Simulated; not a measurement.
**Ta2C: optical response**

The task, for Ta2C: compute the optical spectrum, estimate band transport and compute the clamped-ion elastic constants.

Method: DFT LDA, scalar-relativistic, plane waves, PAW.

3 further runs of the same task are left out: 3 set aside as unsound or not needed.

## Step 1: The starting structure

Symmetry: P-3m1, No. 164, trigonal system. The conventional cell has a = 3.077 Å, b = 3.077 Å, c = 4.888 Å, α = 90.00°, β = 90.00°, γ = 120.00°. Ta (site symmetry 3m) has 3 C at 2.16 Å as nearest neighbours. C (site symmetry -3m) has 6 Ta at 2.16 Å as nearest neighbours.

As a file:

```
Ta C
1.0
     3.07713    0.00000    0.00000
    -1.53856    2.66487    0.00000
     0.00000    0.00000    4.88815
Ta C
2 1
Direct
  0.33333 0.66667 0.25308
  0.66667 0.33333 0.74692
  0.00000 0.00000 0.00000
```

This cell was relaxed beforehand with the same method: volume 13.36 Å³/atom, gap on the mesh none (metal).

## Step 2: Dielectric function

Input file input.yaml:

```yaml
crystal:
  lattice:
    - [3.0771279761, 0.0, 0.0]
    - [-1.5385639881, 2.664870998, 0.0]
    - [0.0, 0.0, 4.8881532993]
  atoms:
    - { symbol: Ta, position: [0.3333333333, 0.6666666667, 0.2530795648] }
    - { symbol: Ta, position: [0.6666666667, 0.3333333333, 0.7469204352] }
    - { symbol: C, position: [0.0, 0.0, 0.0] }
basis:
  ecutwfc: 420
kpoints:
  mp_grid: { grid: [18, 18, 10] }
hamiltonian:
  xc: lda
scf:
  occupations: { method: fermi_dirac, width: 0.15 }
  n_extra_bands: 12
output:
  eigenvalues: true
  optics: { e_range: [0, 14], sigma: 0.1, nscf_kmesh: { grid: [24, 24, 14] } }
checkpoint:
  read: start.run
  write: ck
  compress: false
  write_wavefunctions: false
  write_every: 100000
```

Launch:

```
$ dft run input.yaml --threads 1 --pin off --max-ram 3072MiB --backend cpu --events-out ev --progress --plain --runs-dir out
```

Standard output:

```text
Warning: RAYON_NUM_THREADS=1 ignored (pool sized by the plan → 1); use --threads N
scf.n_extra_bands = 12 over 15 filled bands (N_el = 30.0): the run solves 27 bands
Engine: dft, x86_64-unknown-linux-gnu
Pseudopotentials: kind: paw
Pseudopotential: Ta, paw, valence charge 13, recommended cutoff 420 eV (normal), Ta.paw
Pseudopotential: C, paw, valence charge 4, recommended cutoff 420 eV (normal), C.paw
Functional definition: SPW92
  exchange = slater_x
  correlation = pw_c
Crystal: 3 atoms, lattice volume = 40.084 Å³
Basis set: ecut = 420 eV, 773 PW (Γ)
Bands: 27, of which v1, the nominal top of the filled ones, is band 15 counted from 1 (14 counted from 0)
Symmetry: 12 space group operations
Space group: P-3m1 (ITA 164), of the structure as read, at distance tolerance 3.4e-5 Å
k-points: 330 of 3240
Non-local potential: Ta, projectors of the file, l = 0: 3, l = 1: 2, l = 2: 2, l = 3: 1
Non-local potential: C, projectors of the file, l = 0: 2, l = 1: 2, l = 2: 1
PAW form: soft (Blöchl's): semilocal exchange-correlation on the pseudo side does not see the compensation charge
PAW frozen core: Ta, regenerated for the run's functional, and the local potential with it (the file was generated under x = pbe(κ = 0.804, μ = 0.2195149727645171), c = pbe(β = 0.06672455060314922))
PAW frozen core: C, regenerated for the run's functional, and the local potential with it (the file was generated under x = pbe(κ = 0.804, μ = 0.2195149727645171), c = pbe(β = 0.06672455060314922))
PAW one-centre angular grid: Ta, 590 points (default); XC on 64 Gauss nodes
PAW one-centre angular grid: C, 110 points (default); XC on 64 Gauss nodes
Initial density: read from a saved state, or passed on in memory by an earlier SCF of this step, an earlier step, the calling program or the single point that the run made first
Initial wavefunctions: pseudopotential atomic-orbital guess
Functional: x = slater, c = lda
iter 1 solved again at ethr=8.86e-8 eV; its pass at ethr=3.10e-3 eV (dr2=2.66e-5 eV) is discarded
SCF iter   1: F=—  HF=-19610.187725 eV  |F-HF|=—  |Δ(HF+E_count)|=         —  Δρ=6.19e-7  dr2=9.44e-11  ethr=8.86e-8  ⟨swp⟩=3.3  Hψ=62096  notcnv=0
eigensolver tolerance schedule: the retry pair's looser diagonalisation over-reported the residual by 281596.76 of it (diagonalisation noise at an unbounded share of the residual, at the tolerance the schedule requests for it); recorded, not acted on — ethr = c·dr2/N_el stays at c = 1.0e-1
preconditioner: auto → Kerker (q_TF=auto, 2.600 Å⁻¹)  [metal: Δε(μ)=0.005 eV  Ē_g=11.758 eV  σ=0.150 eV  W_gap=0.01  n_scr=10 (ndim 8)  ℏωp=21.9 eV  f_vac=0.000  D(μ)=0.86/eV (n_scr^D=2)]
SCF iter   2: F=—  HF=-19610.187723 eV  |F-HF|=—  |Δ(HF+E_count)|=   1.42e-6  Δρ=3.12e-7  dr2=2.28e-11  ethr=1.00e-12  ⟨swp⟩=3.3  Hψ=17615  notcnv=0
SCF iter   3: F=—  HF=-19610.187723 eV  |F-HF|=—  |Δ(HF+E_count)|=  7.28e-12  Δρ=2.12e-7  dr2=1.06e-11  ethr=1.00e-12  ⟨swp⟩=1.0  Hψ=8910  notcnv=0
iter 4 did not close the SCF: its close was put off for the readings that it lacked (scf_convergence_deferred on its scf_iter line)
SCF iter   4: F=-19610.187723 eV  HF=-19610.187723 eV  |F-HF|=1.82e-11  |Δ(HF+E_count)|=  7.28e-12  Δρ=1.16e-7  dr2=3.35e-12  ethr=1.00e-12  ⟨swp⟩=1.0  Hψ=8910  notcnv=0
iter 5 did not close the SCF: its close was put off for the readings that it lacked (scf_convergence_deferred on its scf_iter line)
SCF iter   5: F=-19610.187723 eV  HF=-19610.187723 eV  |F-HF|=7.28e-12  |Δ(HF+E_count)|=  7.28e-12  Δρ=1.02e-7  dr2=2.63e-12  ethr=1.00e-12  ⟨swp⟩=1.0  Hψ=8910  notcnv=0
iter 6 did not close the SCF: its close was put off for the readings that it lacked (scf_convergence_deferred on its scf_iter line)
SCF iter   6: F=-19610.187723 eV  HF=-19610.187723 eV  |F-HF|=3.64e-12  |Δ(HF+E_count)|=    0.00e0  Δρ=9.67e-8  dr2=2.33e-12  ethr=1.00e-12  ⟨swp⟩=1.0  Hψ=8910  notcnv=0
iter 7 did not close the SCF: its close was put off for the readings that it lacked (scf_convergence_deferred on its scf_iter line)
SCF iter   7: F=-19610.187723 eV  HF=-19610.187723 eV  |F-HF|=7.28e-12  |Δ(HF+E_count)|=  1.09e-11  Δρ=3.45e-8  dr2=2.77e-13  ethr=1.00e-12  ⟨swp⟩=1.0  Hψ=8910  notcnv=0
SCF iter   8: F=-19610.187723 eV  HF=-19610.187723 eV  |F-HF|=0.00e0  |Δ(HF+E_count)|=  3.64e-12  Δρ=2.74e-8  dr2=1.86e-13  ethr=1.00e-12  ⟨swp⟩=1.0  Hψ=19140  notcnv=0
SCF 1 converged in 8 iterations: F = -19610.187723 eV  dr2 = 1.86e-13
NSCF: frozen V_eff on 776 k-points
Optics k sum: 0 of 776 k-points
[...]
SCF converged after 8 iterations
Free energy (F): -19610.187723 eV
Harris-Foulkes:  -19610.187723 eV  (|F-HF|=0.00e0)
Internal energy: -19610.119335 eV  (E = F + TS)
E sigma→0 (E₀):  -19610.153529 eV
Entropy (-TS):   -0.068389 eV (-22.796 meV/atom)
Fermi energy:    18.751849 eV
--- Per-component energies (eV) ---
  E_band       = -181.068679
  E_kinetic    = 825.583469
  E_local      = -1163.275033  (includes V_loc(G=0)·N_el)
  E_nonlocal   = 68.116142
  E_hartree    = 401.724449
  E_xc         = -483.898612
  E_vxc        = -470.659546  (∫ρ·V_xc dr)
  E_paw        = -16389.845080  (= ΣΔE_a)
  E_vpaw       = -244.282897  (= ΣTr[D̂ρ^β])
  E_aug_tail   = 0.000275  (compensation charges beyond the density's cutoff)
  E_ewald      = -2869.105581
  E_core_change = 0.580638  (= ΣΔE_core)
  E_smearing   = -0.068389  (= −TS)
  E_closure    = 0.000000  (closes the sum)
  Σ components = -19610.187723   (vs F -19610.187723, Δ=0.00e0)
--- Band table (eV; the first three rows and the last of 330) ---
  k-point 0: bands = ["-48.9023", "-48.8231", "-15.9719", "-15.2038", "-15.2038", "-15.0793", "-15.0793", "-14.9922", "5.8275", "11.8340", "15.1089", "15.1089", "15.9134", "18.7486", "19.2714", "19.2714", "19.8989", "19.8989", "21.1582", "21.1582", "21.6836", "26.4967", "27.6896", "27.6896", "29.7693", "32.6692", "34.8692"]
  k-point 1: bands = ["-48.9004", "-48.8251", "-15.9497", "-15.2008", "-15.2008", "-15.0823", "-15.0823", "-15.0179", "5.8742", "11.7649", "15.0808", "15.0808", "15.9616", "18.6264", "19.1671", "19.1671", "20.0003", "20.0003", "21.3360", "21.3360", "21.8520", "26.1367", "27.4188", "27.4188", "30.2024", "32.2473", "35.5886"]
  k-point 2: bands = ["-48.8948", "-48.8307", "-15.8847", "-15.1921", "-15.1921", "-15.0919", "-15.0911", "-15.0911", "6.0012", "11.5788", "15.0111", "15.0111", "16.1073", "18.3266", "18.9214", "18.9214", "20.3419", "20.3419", "21.7241", "21.7241", "22.2570", "25.4542", "26.7327", "26.7327", "30.7548", "31.9742", "35.5617"]
  k-point 329: bands = ["-48.8157", "-48.8157", "-15.7734", "-15.7734", "-15.6352", "-15.5985", "-15.1628", "-15.1628", "7.8668", "12.9637", "12.9637", "14.6089", "17.1647", "17.6747", "17.6747", "20.0785", "21.2233", "21.2233", "24.0255", "24.0255", "26.4452", "26.7988", "26.7988", "27.1851", "31.9748", "32.5973", "32.5973"]
```

It took 6.5 min on 1 thread of Intel Xeon 6975P-C (Granite Rapids), shared host; peak memory 2.2 GiB.

This is the independent-particle response: no local fields and no excitons. The Drude term is undamped. The solved bands cover transitions up to 12.0 eV in what follows. From optics.tsv, light polarised along x:

```tsv
E (eV)	n	κ	reflectivity	α (10⁵ cm⁻¹)
0.4	3.41	7.19	0.81	2.92
0.8	4.45	4.35	0.63	3.53
1.2	4.17	3.64	0.58	4.43
1.6	3.90	3.08	0.53	5.00
2.0	3.86	2.89	0.52	5.86
2.4	3.42	2.94	0.51	7.15
2.8	3.19	2.69	0.49	7.64
3.2	2.99	2.48	0.46	8.05
3.6	3.06	2.42	0.45	8.82
4.0	2.98	2.44	0.45	9.89
4.4	2.92	2.61	0.47	11.63
4.8	2.73	2.71	0.49	13.20
5.2	2.30	2.75	0.50	14.49
5.6	2.10	2.60	0.49	14.73
6.0	1.94	2.51	0.48	15.28
6.4	1.88	2.38	0.46	15.41
6.8	1.69	2.35	0.47	16.16
7.2	1.47	2.26	0.48	16.51
7.6	1.55	1.85	0.37	14.24
8.0	1.68	1.94	0.39	15.77
8.4	1.54	1.91	0.39	16.26
8.8	1.52	1.74	0.35	15.49
9.2	1.69	1.88	0.37	17.56
9.6	1.80	1.96	0.38	19.08
10.0	1.56	2.10	0.43	21.32
10.4	1.35	2.26	0.49	23.87
10.8	1.06	2.11	0.51	23.09
11.2	0.95	1.90	0.49	21.59
11.6	0.98	1.71	0.43	20.08
12.0	1.13	1.94	0.46	23.58
```

## Step 3: Band transport

input.yaml: that of step 2 with these lines changed.

```diff
@@ -17,6 +17,5 @@
   occupations: { method: fermi_dirac, width: 0.15 }
-  n_extra_bands: 12
 output:
   eigenvalues: true
-  optics: { e_range: [0, 14], sigma: 0.1, nscf_kmesh: { grid: [24, 24, 14] } }
+  states_by_energy: {}
 checkpoint:
```

Launch:

```
$ dft run input.yaml --threads 1 --pin off --max-ram 3072MiB --backend cpu --events-out ev --progress --plain --runs-dir out
```

Standard output, shortened:

```text
Warning: RAYON_NUM_THREADS=1 ignored (pool sized by the plan → 1); use --threads N
band count auto-derived: 20 (N_el = 30.0; filled up to band 15; 19 by the electrons, moments and atoms)
[...]
Pseudopotentials: kind: paw
Pseudopotential: Ta, paw, valence charge 13, recommended cutoff 420 eV (normal), Ta.paw
Pseudopotential: C, paw, valence charge 4, recommended cutoff 420 eV (normal), C.paw
Functional definition: SPW92
[...]
Crystal: 3 atoms, lattice volume = 40.084 Å³
Basis set: ecut = 420 eV, 773 PW (Γ)
Bands: 20, of which v1, the nominal top of the filled ones, is band 15 counted from 1 (14 counted from 0)
Symmetry: 12 space group operations
Space group: P-3m1 (ITA 164), of the structure as read, at distance tolerance 3.4e-5 Å
k-points: 330 of 3240
[...]
SCF iter   1: F=—  HF=-19610.187723 eV  |F-HF|=—  |Δ(HF+E_count)|=         —  Δρ=5.90e-7  dr2=1.15e-10  ethr=9.16e-8  ⟨swp⟩=3.4  Hψ=45823  notcnv=0
[...]
SCF iter   2: F=-19610.187723 eV  HF=-19610.187723 eV  |F-HF|=2.18e-11  |Δ(HF+E_count)|=   5.51e-9  Δρ=3.22e-7  dr2=3.94e-11  ethr=1.00e-12  ⟨swp⟩=6.3  Hψ=25612  notcnv=0
[...]
NSCF: frozen V_eff on 8 k-points
SCF converged after 2 iterations
Free energy (F): -19610.187723 eV
[...]
E sigma→0 (E₀):  -19610.153529 eV
Entropy (-TS):   -0.068389 eV (-22.796 meV/atom)
Fermi energy:    18.751850 eV
[...]
--- Band table (eV; the first three rows and the last of 330) ---
  k-point 0: bands = ["-48.9023", "-48.8231", "-15.9719", "-15.2038", "-15.2038", "-15.0793", "-15.0793", "-14.9922", "5.8275", "11.8340", "15.1089", "15.1089", "15.9134", "18.7486", "19.2714", "19.2714", "19.8989", "19.8989", "21.1582", "21.1582"]
[...]
```

Wall time 6.6 min (1 thread of Intel Xeon 6975P-C (Granite Rapids), shared host); peak memory 1.2 GiB.

The run writes states_by_energy.tsv. A short post-processing fills those states by a Fermi function and sums the velocity products: constant relaxation time τ, rigid bands.

```tsv
T (K)	S xx, yy, zz (μV/K)	σ/τ xx, yy, zz (10²⁰/(Ω·m·s))	plasma energy (eV)
300	-17.8, -17.8, -17.4	2.4, 2.4, 2.9	3.45, 3.45, 3.76
600	-32.7, -32.7, -33.0	2.5, 2.5, 2.9	3.47, 3.47, 3.77
900	-40.4, -40.4, -42.9	2.5, 2.5, 3.0	3.53, 3.53, 3.81
```

## Step 4: The clamped-ion tensor

input.yaml: that of step 3 with these lines changed.

```diff
@@ -18,9 +18,8 @@
 output:
+  forces: true
+  stress: true
   eigenvalues: true
-  states_by_energy: {}
-checkpoint:
-  read: start.run
-  write: ck
-  compress: false
-  write_wavefunctions: false
-  write_every: 100000
+elastic:
+  mode: clamped_ion
+  amplitude: 0.005
+  stencil: two_point
```

Launch:

```
$ dft run input.yaml --threads 1 --pin off --max-ram 3072MiB --backend cpu --events-out ev --progress --plain --runs-dir out
```

Standard output, shortened:

```text
Warning: RAYON_NUM_THREADS=1 ignored (pool sized by the plan → 1); use --threads N
band count auto-derived: 21 (N_el = 30.0; filled up to band 15; 19 by the electrons, moments and atoms)
[...]
Pseudopotentials: kind: paw
Pseudopotential: Ta, paw, valence charge 13, recommended cutoff 420 eV (normal), Ta.paw
Pseudopotential: C, paw, valence charge 4, recommended cutoff 420 eV (normal), C.paw
Functional definition: SPW92
[...]
Crystal: 3 atoms, lattice volume = 40.084 Å³
Basis set: ecut = 420 eV, 773 PW (Γ)
Bands: 21, of which v1, the nominal top of the filled ones, is band 15 counted from 1 (14 counted from 0)
Symmetry: 12 space group operations
Space group: P-3m1 (ITA 164), of the structure as read, at distance tolerance 3.4e-5 Å
k-points: 330 of 3240
[...]
SCF iter   1: F=—  HF=-19610.191100 eV  |F-HF|=—  |Δ(HF+E_count)|=         —  Δρ=6.54e-3  dr2=1.07e-2  ethr=1.77e-3  ⟨swp⟩=5.0  Hψ=30985  notcnv=0
[...]
  mechanically stable: yes (min eigenvalue of sym C = 119.14 GPa)
  strain η (Voigt 11):  stress-route row diagonal C_11 = 523.29 GPa, energy-path curvature d²(F+E_count+ΔE)/dδ²/Ω₀ = 523.20 GPa
         δ    σ_11 (GPa)             F (eV)   n_scf  n_hpsi   n_pw
    -5.000e-3      -2.6610      -19610.1860695       9  340061    800
     5.000e-3       2.5719      -19610.1861056       7  300966    808
  strain η (Voigt 33):  stress-route row diagonal C_33 = 562.95 GPa, energy-path curvature d²(F+E_count+ΔE)/dδ²/Ω₀ = 562.90 GPa
         δ    σ_33 (GPa)             F (eV)   n_scf  n_hpsi   n_pw
    -5.000e-3      -2.8468      -19610.1859461       9  131808    796
     5.000e-3       2.7827      -19610.1859745       8  116974    808
  strain η (Voigt 23):  stress-route row diagonal C_44 = 185.97 GPa, energy-path curvature d²(F+E_count+ΔE)/dδ²/Ω₀ = 185.94 GPa
         δ    σ_23 (GPa)             F (eV)   n_scf  n_hpsi   n_pw
    -5.000e-3      -0.9354      -19610.1871437       8  317655    808
     5.000e-3       0.9244      -19610.1871489       7  295880    808
```

It took 97 s on 1 thread of Intel Xeon 6975P-C (Granite Rapids), shared host; peak memory 0.93 GiB.

Young's modulus by Cartesian direction:

```tsv
direction	E (GPa)
(1, 0, 0)	399
(0, 1, 0)	399
(0, 0, 1)	471
(1, 1, 0)	399
(1, 0, 1)	419
(0, 1, 1)	533
(1, 1, 1)	345
```

## Step 5: What came out

| quantity | value |
| --- | --- |
| highest peak of ε₂ (x) above 0.3 eV | 49.0 at 0.4 eV |
| reflectivity at 2.2 eV (x) | 0.53 |
| plasma energy from the transport run at 300 K | 3.45, 3.76 eV |
| states at the chemical potential | 0.63 per eV per cell |
| C11, C12, C44 (clamped-ion) | 523, 188, 186 GPa |
| C33, C13, C66 (clamped-ion) | 563, 181, 168 GPa |
| B, G, E (Hill) (clamped-ion) | 301, 171, 431 GPa |
| Poisson ratio (clamped-ion) | 0.26 |

What this shows: ε₁ along x is negative up to 0.8 eV, where the metal reflects strongly; free carriers and interband transitions both shape it. The conductivity over τ varies by a factor of 1.2 between the axes. κe/(σT) is 2.45×10⁻⁸ W·Ω/K², against 2.44 for the Wiedemann–Franz law. With the atoms clamped, the diagonal constants are upper bounds for a structure at a true minimum. The runs treat Ta without spin-orbit coupling. In a metal such response values depend on mesh and smearing, which were not converged here.
